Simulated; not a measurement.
# SnO: from the listed structure to its properties

Aim: for SnO, find the equilibrium cell, see whether it has a gap, which orbitals make up the states near it and how charge is shared and compare with the cell as listed.

Computed with an electronic-structure code (DFT PBEsol+D3(BJ), scalar-relativistic, plane waves, PAW, unless a step's input says otherwise).

## (1) Starting point

It takes space group P4/nmm (No. 129, tetragonal). Conventional cell: a = 3.799 Å, b = 3.799 Å, c = 4.841 Å, α = 90.00°, β = 90.00°, γ = 90.00°. Sn (site symmetry 4mm) has 4 O at 2.22 Å as nearest neighbours. O (site symmetry -4m2) is surrounded by 4 Sn at 2.22 Å.

Coordinates:

```
Sn O
1.0
     3.79860    0.00000    0.00000
     0.00000    3.79860    0.00000
     0.00000    0.00000    4.84080
Sn O
2 2
Direct
  0.50000 0.00000 0.23690
  0.00000 0.50000 0.76310
  0.00000 0.00000 0.00000
  0.50000 0.50000 0.00000
```

The structure comes from the Crystallography Open Database.

## (2) A first look at the start

input.yaml

```yaml
crystal:
  lattice:
    - [3.7986, 0.0, 0.0]
    - [0.0, 3.7986, 0.0]
    - [0.0, 0.0, 4.8408]
  atoms:
    - { symbol: Sn, position: [0.5, 0.0, 0.2369] }
    - { symbol: Sn, position: [0.0, 0.5, 0.7631] }
    - { symbol: O, position: [0.0, 0.0, 0.0] }
    - { symbol: O, position: [0.5, 0.5, 0.0] }
basis:
  ecutwfc: 420
kpoints:
  mp_grid: { grid: [6, 6, 4] }
hamiltonian:
  xc: pbesol
  dispersion: d3bj
scf:
  occupations: { method: gaussian, width: 0.1 }
output:
  forces: true
  stress: true
  eigenvalues: true
```

Started as:

```sh
dft run input.yaml --threads 1 --pin off --max-ram 2560MiB --backend cpu --events-out ev --progress --plain --runs-dir out
```

Output, cut to the lines that bear on the results:

```text
Warning: RAYON_NUM_THREADS=1 ignored (pool sized by the plan → 1); use --threads N
[...]
Pseudopotentials: kind: paw
Pseudopotential: Sn, paw, valence charge 14, recommended cutoff 420 eV (normal), Sn.paw
Pseudopotential: O, paw, valence charge 6, recommended cutoff 420 eV (normal), O.paw
Functional definition: PBEsol
[...]
Crystal: 4 atoms, lattice volume = 69.850 Å³
Basis set: ecut = 420 eV, 1361 PW (Γ), exchange–correlation on 54×54×72 points (8 copies of the dense FFT grid, shifted against one another)
Bands: 24, of which v1, the nominal top of the filled ones, is band 20 counted from 1 (19 counted from 0)
Symmetry: 16 space group operations
Space group: P4/nmm (ITA 129), of the structure as read, at distance tolerance 4.1e-5 Å
k-points: 30 of 144
[...]
SCF iter   1: F=—  HF=-13022.306223 eV  |F-HF|=—  |Δ(HF+E_count)|=         —  Δρ=1.36e-2  dr2=1.08e-1  ethr=1.77e-3  ⟨swp⟩=5.7  Hψ=3217  notcnv=0
[...]
SCF iter   7: F=-13022.280673 eV  HF=-13022.280673 eV  |F-HF|=6.84e-10  |Δ(HF+E_count)|=   4.16e-7  Δρ=6.12e-6  dr2=3.01e-8  ethr=2.50e-10  ⟨swp⟩=6.4  Hψ=3224  notcnv=0
[...]
SCF converged after 7 iterations
Free energy (F): -13022.280673 eV
[...]
E sigma→0 (E₀):  -13022.279771 eV
Entropy (-TS):   -0.001805 eV (-0.451 meV/atom)
Fermi energy:    9.907089 eV
[...]
--- Forces (eV/Å), atoms counted from 1 ---
  atom   1  Sn     0.00000000     0.00000000     0.23092408
  atom   2  Sn     0.00000000     0.00000000    -0.23092408
  atom   3  O      0.00000000     0.00000000    -0.00000000
  atom   4  O      0.00000000     0.00000000     0.00000000
[...]
--- Stress (GPa, compression-positive) ---
       -1.468326       0.000000       0.000000
        0.000000      -1.468326       0.000000
        0.000000       0.000000      -1.721953
  P = ⅓ Tr σ = -1.5529 GPa (-15.529 kbar)
--- Band table (eV; the first three rows and the last of 30) ---
  k-point 0: bands = ["-12.0866", "-11.6230", "-11.6222", "-11.6222", "-11.5736", "-11.5632", "-11.5155", "-11.5133", "-11.4889", "-11.4889", "-10.3741", "-7.6090", "2.1215", "3.1703", "3.5026", "3.5026", "6.3541", "6.6555", "6.6555", "9.8877", "11.9514", "14.1389", "14.5846", "14.5846"]
[...]
```

It took 3.7 s on 1 thread of Arm Neoverse V1, shared host; peak memory 0.33 GiB.

Read-out: pressure -1.6 GPa, largest force 0.23 eV/Å, gap on this mesh 0.04 eV. By this gap the next run takes a mesh of 12×12×10.

## (3) The relaxation

Edit input.yaml of step 2 so:

```diff
@@ -13,3 +13,3 @@
 kpoints:
-  mp_grid: { grid: [6, 6, 4] }
+  mp_grid: { grid: [12, 12, 10] }
 hamiltonian:
@@ -23 +23,6 @@
   eigenvalues: true
+relax:
+  adjacent_minimum: "off"
+  f_tol: 0.005
+  max_steps: 80
+  cell: { stress_tol: 0.05 }
```

Started as:

```sh
dft run input.yaml --threads 1 --pin off --max-ram 2560MiB --backend cpu --events-out ev --progress --plain --runs-dir out
```

Output:

```text
Warning: RAYON_NUM_THREADS=1 ignored (pool sized by the plan → 1); use --threads N
Engine: dft, aarch64-unknown-linux-gnu
Pseudopotentials: kind: paw
Pseudopotential: Sn, paw, valence charge 14, recommended cutoff 420 eV (normal), Sn.paw
Pseudopotential: O, paw, valence charge 6, recommended cutoff 420 eV (normal), O.paw
Functional definition: PBEsol
  exchange = pbesol_x
  correlation = pbesol_c
Crystal: 4 atoms, lattice volume = 69.850 Å³
Basis set: ecut = 420 eV, 1361 PW (Γ), exchange–correlation on 54×54×72 points (8 copies of the dense FFT grid, shifted against one another)
Bands: 24, of which v1, the nominal top of the filled ones, is band 20 counted from 1 (19 counted from 0)
Symmetry: 16 space group operations
Space group: P4/nmm (ITA 129), of the structure as read, at distance tolerance 4.1e-5 Å
k-points: 168 of 1440
Non-local potential: Sn, projectors of the file, l = 0: 2, l = 1: 2, l = 2: 2, l = 3: 2
Non-local potential: O, projectors of the file, l = 0: 2, l = 1: 2, l = 2: 1
PAW form: soft (Blöchl's): semilocal exchange-correlation on the pseudo side does not see the compensation charge
PAW frozen core: Sn, regenerated for the run's functional, and the local potential with it (the file was generated under x = pbe(κ = 0.804, μ = 0.2195149727645171), c = pbe(β = 0.06672455060314922))
PAW frozen core: O, regenerated for the run's functional, and the local potential with it (the file was generated under x = pbe(κ = 0.804, μ = 0.2195149727645171), c = pbe(β = 0.06672455060314922))
PAW one-centre angular grid: Sn, 590 points (default); XC on 64 Gauss nodes
PAW one-centre angular grid: O, 110 points (default); XC on 64 Gauss nodes
Initial density: superposition of atomic densities (neutral atoms: chi_scale 0, normalization atom), corrected by the library's trained network
Initial wavefunctions: pseudopotential atomic-orbital guess
Functional: x = pbesol(κ = 0.804, μ = 0.12345679012345678), c = pbesol(β = 0.046)
SCF iter   1: F=—  HF=-13022.305348 eV  |F-HF|=—  |Δ(HF+E_count)|=         —  Δρ=1.34e-2  dr2=1.03e-1  ethr=1.77e-3  ⟨swp⟩=5.8  Hψ=18088  notcnv=0
preconditioner: auto → Resta (q_TF=auto, 2.486 Å⁻¹)  ε∞=3.4  [insulator: Δε(μ)=0.096 eV  Ē_g=18.006 eV  σ=0.100 eV  W_gap=0.50  n_scr=18 (ndim 8)  ℏωp=28.1 eV  f_vac=0.019  D(μ)=0.13/eV (n_scr^D=0)  ε∞_Penn≈3.4]
SCF iter   2: F=—  HF=-13022.283354 eV  |F-HF|=—  |Δ(HF+E_count)|=   2.20e-2  Δρ=4.34e-3  dr2=1.26e-2  ethr=2.57e-4  ⟨swp⟩=2.0  Hψ=7448  notcnv=0
SCF iter   3: F=—  HF=-13022.280702 eV  |F-HF|=—  |Δ(HF+E_count)|=   2.65e-3  Δρ=1.06e-3  dr2=8.41e-4  ethr=3.14e-5  ⟨swp⟩=2.0  Hψ=5236  notcnv=0
SCF iter   4: F=—  HF=-13022.280638 eV  |F-HF|=—  |Δ(HF+E_count)|=   6.48e-5  Δρ=2.54e-4  dr2=4.78e-5  ethr=2.10e-6  ⟨swp⟩=2.1  Hψ=7276  notcnv=0
SCF iter   5: F=—  HF=-13022.280652 eV  |F-HF|=—  |Δ(HF+E_count)|=   1.40e-5  Δρ=5.19e-5  dr2=2.85e-6  ethr=1.19e-7  ⟨swp⟩=2.1  Hψ=5345  notcnv=0
SCF iter   6: F=—  HF=-13022.280653 eV  |F-HF|=—  |Δ(HF+E_count)|=   1.49e-6  Δρ=1.63e-5  dr2=1.77e-7  ethr=7.13e-9  ⟨swp⟩=3.0  Hψ=7429  notcnv=0
SCF iter   7: F=-13022.280653 eV  HF=-13022.280653 eV  |F-HF|=8.73e-9  |Δ(HF+E_count)|=   1.25e-7  Δρ=5.13e-6  dr2=1.83e-8  ethr=2.50e-10  ⟨swp⟩=6.1  Hψ=17213  notcnv=0
SCF 1 converged in 7 iterations: F = -13022.280653 eV  dr2 = 1.83e-8
relax step   1: F+E_penalty+E_count = -13022.28065317 eV  Δ(F+E_penalty+E_count) = +0.000e0 eV  max|allowed force component| = 2.096e-1 eV/Å  Δτ_max = 0.0000 Å  P = -1.495 GPa  Ω = 69.850 Å³  (7 SCF iters, dr2 threshold 1.00e-7 eV, accepted)
Crystal: 4 atoms, lattice volume = 64.409 Å³
Basis set: ecut = 420 eV, 1239 PW (Γ), exchange–correlation on 54×54×72 points (8 copies of the dense FFT grid, shifted against one another)
Initial density: handed on by an earlier stage of this run
Initial wavefunctions: those handed on with the density
iter 1 solved again at ethr=1.48e-4 eV; its pass at ethr=3.10e-3 eV (dr2=5.90e-2 eV) is discarded
SCF iter   1: F=—  HF=-13022.343622 eV  |F-HF|=—  |Δ(HF+E_count)|=         —  Δρ=1.01e-2  dr2=6.12e-2  ethr=1.48e-4  ⟨swp⟩=2.0  Hψ=23908  notcnv=0
preconditioner: auto → Kerker (q_TF=auto, 2.520 Å⁻¹)  [metal: Δε(μ)=0.018 eV  Ē_g=18.106 eV  σ=0.100 eV  W_gap=0.10  n_scr=18 (ndim 8)  ℏωp=29.3 eV  f_vac=0.003  D(μ)=0.42/eV (n_scr^D=0)]
SCF iter   2: F=—  HF=-13022.331283 eV  |F-HF|=—  |Δ(HF+E_count)|=   1.23e-2  Δρ=5.11e-3  dr2=1.80e-2  ethr=1.48e-4  ⟨swp⟩=2.0  Hψ=6765  notcnv=0
SCF iter   3: F=—  HF=-13022.326543 eV  |F-HF|=—  |Δ(HF+E_count)|=   4.74e-3  Δρ=1.84e-3  dr2=3.94e-3  ethr=4.51e-5  ⟨swp⟩=2.6  Hψ=7503  notcnv=0
SCF iter   4: F=—  HF=-13022.325689 eV  |F-HF|=—  |Δ(HF+E_count)|=   8.54e-4  Δρ=7.22e-4  dr2=4.99e-4  ethr=9.84e-6  ⟨swp⟩=2.3  Hψ=5377  notcnv=0
SCF iter   5: F=—  HF=-13022.325553 eV  |F-HF|=—  |Δ(HF+E_count)|=   1.36e-4  Δρ=2.33e-4  dr2=5.63e-5  ethr=1.25e-6  ⟨swp⟩=2.2  Hψ=5936  notcnv=0
SCF iter   6: F=—  HF=-13022.325550 eV  |F-HF|=—  |Δ(HF+E_count)|=   3.08e-6  Δρ=6.91e-5  dr2=4.88e-6  ethr=1.41e-7  ⟨swp⟩=2.9  Hψ=7238  notcnv=0
SCF iter   7: F=-13022.325550 eV  HF=-13022.325550 eV  |F-HF|=7.78e-9  |Δ(HF+E_count)|=   2.39e-7  Δρ=1.27e-5  dr2=1.57e-7  ethr=1.00e-9  ⟨swp⟩=5.4  Hψ=20745  notcnv=0
SCF 2 converged in 7 iterations: F = -13022.325550 eV  dr2 = 1.57e-7
relax step   2: F+E_penalty+E_count = -13022.32554983 eV  Δ(F+E_penalty+E_count) = -4.490e-2 eV  max|allowed force component| = 4.289e-1 eV/Å  Δτ_max = 0.1047 Å  P = -0.522 GPa  Ω = 64.409 Å³  energy of the carried Pulay correction = +1.771e-2 eV  (7 SCF iters, dr2 threshold 4.00e-7 eV, accepted)
Crystal: 4 atoms, lattice volume = 64.736 Å³
iter 1 solved again at ethr=1.48e-5 eV; its pass at ethr=3.10e-3 eV (dr2=5.91e-3 eV) is discarded
SCF iter   1: F=—  HF=-13022.337603 eV  |F-HF|=—  |Δ(HF+E_count)|=         —  Δρ=4.00e-3  dr2=5.91e-3  ethr=1.48e-5  ⟨swp⟩=2.3  Hψ=22259  notcnv=0
preconditioner: auto → Kerker (q_TF=auto, 2.518 Å⁻¹)  [metal: Δε(μ)=0.034 eV  Ē_g=18.281 eV  σ=0.100 eV  W_gap=0.19  n_scr=18 (ndim 8)  ℏωp=29.2 eV  f_vac=0.003  D(μ)=0.45/eV (n_scr^D=0)]
SCF iter   2: F=—  HF=-13022.336031 eV  |F-HF|=—  |Δ(HF+E_count)|=   1.57e-3  Δρ=1.82e-3  dr2=1.23e-3  ethr=1.48e-5  ⟨swp⟩=2.8  Hψ=7531  notcnv=0
SCF iter   3: F=—  HF=-13022.335669 eV  |F-HF|=—  |Δ(HF+E_count)|=   3.63e-4  Δρ=6.96e-4  dr2=2.64e-4  ethr=3.08e-6  ⟨swp⟩=2.0  Hψ=7373  notcnv=0
SCF iter   4: F=—  HF=-13022.335603 eV  |F-HF|=—  |Δ(HF+E_count)|=   6.55e-5  Δρ=1.92e-4  dr2=4.21e-5  ethr=6.60e-7  ⟨swp⟩=2.7  Hψ=7178  notcnv=0
SCF iter   5: F=—  HF=-13022.335596 eV  |F-HF|=—  |Δ(HF+E_count)|=   7.93e-6  Δρ=5.80e-5  dr2=3.55e-6  ethr=1.05e-7  ⟨swp⟩=2.8  Hψ=7298  notcnv=0
SCF iter   6: F=-13022.335596 eV  HF=-13022.335596 eV  |F-HF|=1.72e-7  |Δ(HF+E_count)|=   5.08e-7  Δρ=2.08e-5  dr2=3.69e-7  ethr=1.00e-9  ⟨swp⟩=4.1  Hψ=18358  notcnv=0
SCF 3 converged in 6 iterations: F = -13022.335596 eV  dr2 = 3.69e-7
relax step   3: F+E_penalty+E_count = -13022.33559619 eV  Δ(F+E_penalty+E_count) = -1.005e-2 eV  max|allowed force component| = 1.481e-1 eV/Å  Δτ_max = 0.0345 Å  P = +1.212 GPa  Ω = 64.736 Å³  energy of the carried Pulay correction = +1.660e-2 eV  (6 SCF iters, dr2 threshold 4.00e-7 eV, accepted)
[... 9 lines left out ...]
relax step   4: F+E_penalty+E_count = -13022.33707768 eV  Δ(F+E_penalty+E_count) = -1.481e-3 eV  max|allowed force component| = 7.596e-3 eV/Å  Δτ_max = 0.0025 Å  P = +0.189 GPa  Ω = 65.216 Å³  energy of the carried Pulay correction = +1.499e-2 eV  (5 SCF iters, dr2 threshold 4.00e-7 eV, accepted)
[... 10 lines left out ...]
relax step   5: F+E_penalty+E_count = -13022.33760460 eV  Δ(F+E_penalty+E_count) = -5.269e-4 eV  max|allowed force component| = 5.847e-4 eV/Å  Δτ_max = 0.0028 Å  P = +0.062 GPa  Ω = 65.132 Å³  energy of the carried Pulay correction = +1.527e-2 eV  (5 SCF iters, dr2 threshold 2.63e-7 eV, accepted)
[... 9 lines left out ...]
relax step   6: F+E_penalty+E_count = -13022.33715875 eV  Δ(F+E_penalty+E_count) = +4.458e-4 eV  max|allowed force component| = 3.210e-4 eV/Å  Δτ_max = 0.0023 Å  P = -0.008 GPa  Ω = 65.283 Å³  energy of the carried Pulay correction = +1.477e-2 eV  (5 SCF iters, dr2 threshold 4.32e-8 eV, accepted)
[... 12 lines left out ...]
relax step   7: F+E_penalty+E_count = -13022.32743178 eV  Δ(F+E_penalty+E_count) = +9.727e-3 eV  max|allowed force component| = 3.355e-3 eV/Å  Δτ_max = 0.0000 Å  P = -0.231 GPa  Ω = 65.283 Å³  stress off target by 3.41e-1 GPa  SCF on the basis re-selected at this cell (its energy is not comparable with the rows above)  (7 SCF iters)
[... 11 lines left out ...]
relax step   8: F+E_penalty+E_count = -13022.32920137 eV  Δ(F+E_penalty+E_count) = -1.770e-3 eV  max|allowed force component| = 1.600e-3 eV/Å  Δτ_max = 0.0060 Å  P = +0.003 GPa  Ω = 64.874 Å³  energy of the carried Pulay correction = +1.348e-3 eV  (5 SCF iters, dr2 threshold 2.91e-7 eV, accepted)
iter 1 solved again at ethr=1.06e-7 eV; its pass at ethr=3.10e-3 eV (dr2=4.23e-5 eV) is discarded
SCF iter   1: F=—  HF=-13022.327948 eV  |F-HF|=—  |Δ(HF+E_count)|=         —  Δρ=5.84e-5  dr2=7.06e-7  ethr=1.06e-7  ⟨swp⟩=3.2  Hψ=28636  notcnv=0
preconditioner: auto → Kerker (q_TF=auto, 2.517 Å⁻¹)  [metal: Δε(μ)=0.005 eV  Ē_g=18.205 eV  σ=0.100 eV  W_gap=0.03  n_scr=18 (ndim 8)  ℏωp=29.2 eV  f_vac=0.002  D(μ)=0.45/eV (n_scr^D=0)]
SCF iter   2: F=—  HF=-13022.327917 eV  |F-HF|=—  |Δ(HF+E_count)|=   3.13e-5  Δρ=2.72e-5  dr2=1.52e-7  ethr=1.77e-9  ⟨swp⟩=2.3  Hψ=6301  notcnv=0
SCF iter   3: F=—  HF=-13022.327917 eV  |F-HF|=—  |Δ(HF+E_count)|=   6.51e-8  Δρ=1.38e-5  dr2=5.88e-8  ethr=3.81e-10  ⟨swp⟩=1.0  Hψ=4038  notcnv=0
SCF iter   4: F=—  HF=-13022.327917 eV  |F-HF|=—  |Δ(HF+E_count)|=   1.95e-8  Δρ=2.23e-6  dr2=1.02e-8  ethr=1.47e-10  ⟨swp⟩=1.8  Hψ=4685  notcnv=0
SCF iter   5: F=—  HF=-13022.327917 eV  |F-HF|=—  |Δ(HF+E_count)|=   1.87e-9  Δρ=7.94e-7  dr2=9.61e-10  ethr=2.55e-11  ⟨swp⟩=2.8  Hψ=6930  notcnv=0
SCF iter   6: F=-13022.327917 eV  HF=-13022.327917 eV  |F-HF|=7.28e-12  |Δ(HF+E_count)|=  2.36e-10  Δρ=1.84e-7  dr2=1.72e-11  ethr=1.00e-12  ⟨swp⟩=3.7  Hψ=18633  notcnv=0
SCF 9 converged in 6 iterations: F = -13022.327917 eV  dr2 = 1.72e-11
relax step   9: F+E_penalty+E_count = -13022.32791710 eV  Δ(F+E_penalty+E_count) = +1.284e-3 eV  max|allowed force component| = 1.978e-3 eV/Å  Δτ_max = 0.0000 Å  P = -0.014 GPa  Ω = 64.874 Å³  stress off target by 2.39e-2 GPa  SCF on the basis re-selected at this cell (its energy is not comparable with the rows above)  (6 SCF iters)
basis re-selected at this cell: Δ(F+E_penalty+E_count) = +1.284e-3 eV, ΔP = -0.017 GPa vs the last step (what re-selecting the basis moved, of the pressure what is left beyond the Pulay correction that the steps carried, after the strain that the cell walked since its last selection, with what the two solves' SCF thresholds leave and, on support functions, any second-order correction that the steps lacked; it is no measure of the basis error at this ecutwfc). This SCF's stress stands 2.39e-2 GPa from its target on what of the cell is left free (relax.cell.stress_tol is 5.00e-2 GPa) and its largest allowed force component is 1.98e-3 eV/Å (relax.f_tol is 5.00e-3 eV/Å): within both
SCF converged after 6 iterations
Free energy (F): -13022.327917 eV
Harris-Foulkes:  -13022.327917 eV  (|F-HF|=7.28e-12)
Internal energy: -13022.325672 eV  (E = F + TS)
E sigma→0 (E₀):  -13022.326794 eV
Entropy (-TS):   -0.002245 eV (-0.561 meV/atom)
Fermi energy:    10.998564 eV
--- Per-component energies (eV) ---
  E_band       = -147.765266
  E_kinetic    = 725.615413
  E_local      = -2403.862811  (includes V_loc(G=0)·N_el)
  E_nonlocal   = 36.650543
  E_hartree    = 1328.974185
  E_xc         = -904.893525
  E_vxc        = -381.772302  (∫ρ·V_xc dr)
  E_paw        = -8436.086636  (= ΣΔE_a)
  E_vpaw       = -782.349217  (= ΣTr[D̂ρ^β])
  E_aug_tail   = 0.004862  (compensation charges beyond the density's cutoff)
  E_ewald      = -3368.434153
  E_disp       = -0.933806  (pairwise vdW)
  E_core_change = 0.640255  (= ΣΔE_core)
  E_smearing   = -0.002245  (= −TS)
  E_closure    = -0.000000  (closes the sum)
  Σ components = -13022.327917   (vs F -13022.327917, Δ=0.00e0)
--- Forces (eV/Å), atoms counted from 1 ---
  atom   1  Sn     0.00000000     0.00000000     0.00197818
  atom   2  Sn     0.00000000     0.00000000    -0.00197818
  atom   3  O      0.00000000     0.00000000     0.00000000
  atom   4  O      0.00000000     0.00000000    -0.00000000
  max |Σ_I F_I| component: 4.34e-19 eV/Å
--- Stress (GPa, compression-positive) ---
       -0.009292       0.000000       0.000000
        0.000000      -0.009292       0.000000
        0.000000       0.000000      -0.023922
  P = ⅓ Tr σ = -0.0142 GPa (-0.142 kbar)
--- Band table (eV; the first three rows and the last of 168) ---
  k-point 0: bands = ["-11.0857", "-10.6169", "-10.6169", "-10.5960", "-10.5594", "-10.5567", "-10.4792", "-10.4782", "-10.4546", "-10.4546", "-9.4424", "-6.5631", "3.2842", "3.7480", "4.4628", "4.4628", "7.3798", "7.7277", "7.7277", "11.0303", "13.4300", "15.3222", "15.3222", "16.0856"]
  k-point 1: bands = ["-11.0825", "-10.6135", "-10.6135", "-10.5993", "-10.5574", "-10.5549", "-10.4812", "-10.4798", "-10.4586", "-10.4586", "-9.4357", "-6.5633", "2.6978", "4.4460", "4.4802", "4.4802", "7.3684", "7.7264", "7.7264", "10.9943", "13.2257", "14.9857", "14.9857", "16.0559"]
  k-point 2: bands = ["-11.0737", "-10.6082", "-10.6036", "-10.6036", "-10.5517", "-10.5497", "-10.4869", "-10.4845", "-10.4702", "-10.4702", "-9.4181", "-6.5638", "2.0645", "4.5273", "4.5273", "5.4126", "7.3404", "7.7219", "7.7219", "10.8127", "12.8410", "14.4014", "14.4014", "15.6983"]
  k-point 167: bands = ["-10.9954", "-10.9954", "-10.5623", "-10.5623", "-10.5298", "-10.5298", "-10.5217", "-10.5217", "-10.4603", "-10.4603", "-7.4826", "-7.4826", "1.7788", "1.7788", "4.9969", "4.9969", "7.9092", "7.9092", "8.4063", "8.4063", "13.1319", "13.1319", "15.5767", "15.5767"]
--- Relaxed structure (7 steps of the walk, 7 accepted, 2 SCFs on fresh bases) ---
  F+E_penalty+E_count = -13022.32791710 eV   max|allowed force component| = 1.978e-3 eV/Å   (the final SCF, on the basis selected at the relaxed cell)
  cell:  # Å, volume = 64.8736 Å³
    - [3.770626992609243, -8.88203809028296e-35, 0.0]
    - [-8.88203809028296e-35, 3.770626992609243, 0.0]
    - [0.0, 0.0, 4.562896485025919]
  atoms:
    - { symbol: Sn, position: [0.5000000000000001, 2.3766115448626242e-36, 0.2532510023028569] }
    - { symbol: Sn, position: [-4.267998232649132e-35, 0.5000000000000001, 0.7467489976971432] }
    - { symbol: O, position: [4.5650746757569603e-35, 2.3766115448626256e-36, -7.167094182683885e-19] }
    - { symbol: O, position: [0.5000000000000001, 0.5000000000000001, -7.167094182683885e-19] }
```

Run time: 2.5 min. Hardware: 1 thread of Arm Neoverse V1, shared host; peak memory 0.5 GiB.

Step by step:

```
step  E - E(step 1) (eV/cell)  largest force component (eV/Å)  pressure (GPa)  volume (Å³)
   1                   0.0000                          0.2096           -1.50        69.85
   2                  -0.0449                          0.4289           -0.52        64.41
   3                  -0.0549                          0.1481            1.21        64.74
   4                  -0.0564                          0.0076            0.19        65.22
   5                  -0.0570                          0.0006            0.06        65.13
   6                  -0.0565                          0.0003           -0.01        65.28
   7                  -0.0468                          0.0034           -0.23        65.28
   8                  -0.0485                          0.0016            0.00        64.87
   9                  -0.0473                          0.0020           -0.01        64.87
```

Step 1 is the start. Steps 7, 9 each repeat the geometry before them on a plane-wave basis chosen anew, so the energy can jump there without any move.

|  | before | after | change |
| --- | --- | --- | --- |
| a (Å) | 3.799 | 3.771 | -0.7 % |
| b (Å) | 3.799 | 3.771 | -0.7 % |
| c (Å) | 4.841 | 4.563 | -5.7 % |
| volume (Å³/atom) | 17.46 | 16.22 | -7.1 % |
| shortest distance (Å) | 2.219 | 2.211 | -0.3 % |
| space group (0.01 Å) | P4/nmm | P4/nmm | same |

Forces and stress were held to the start's 16 operations: a distortion of lower symmetry was not tested.

[end of part 1 of 2]
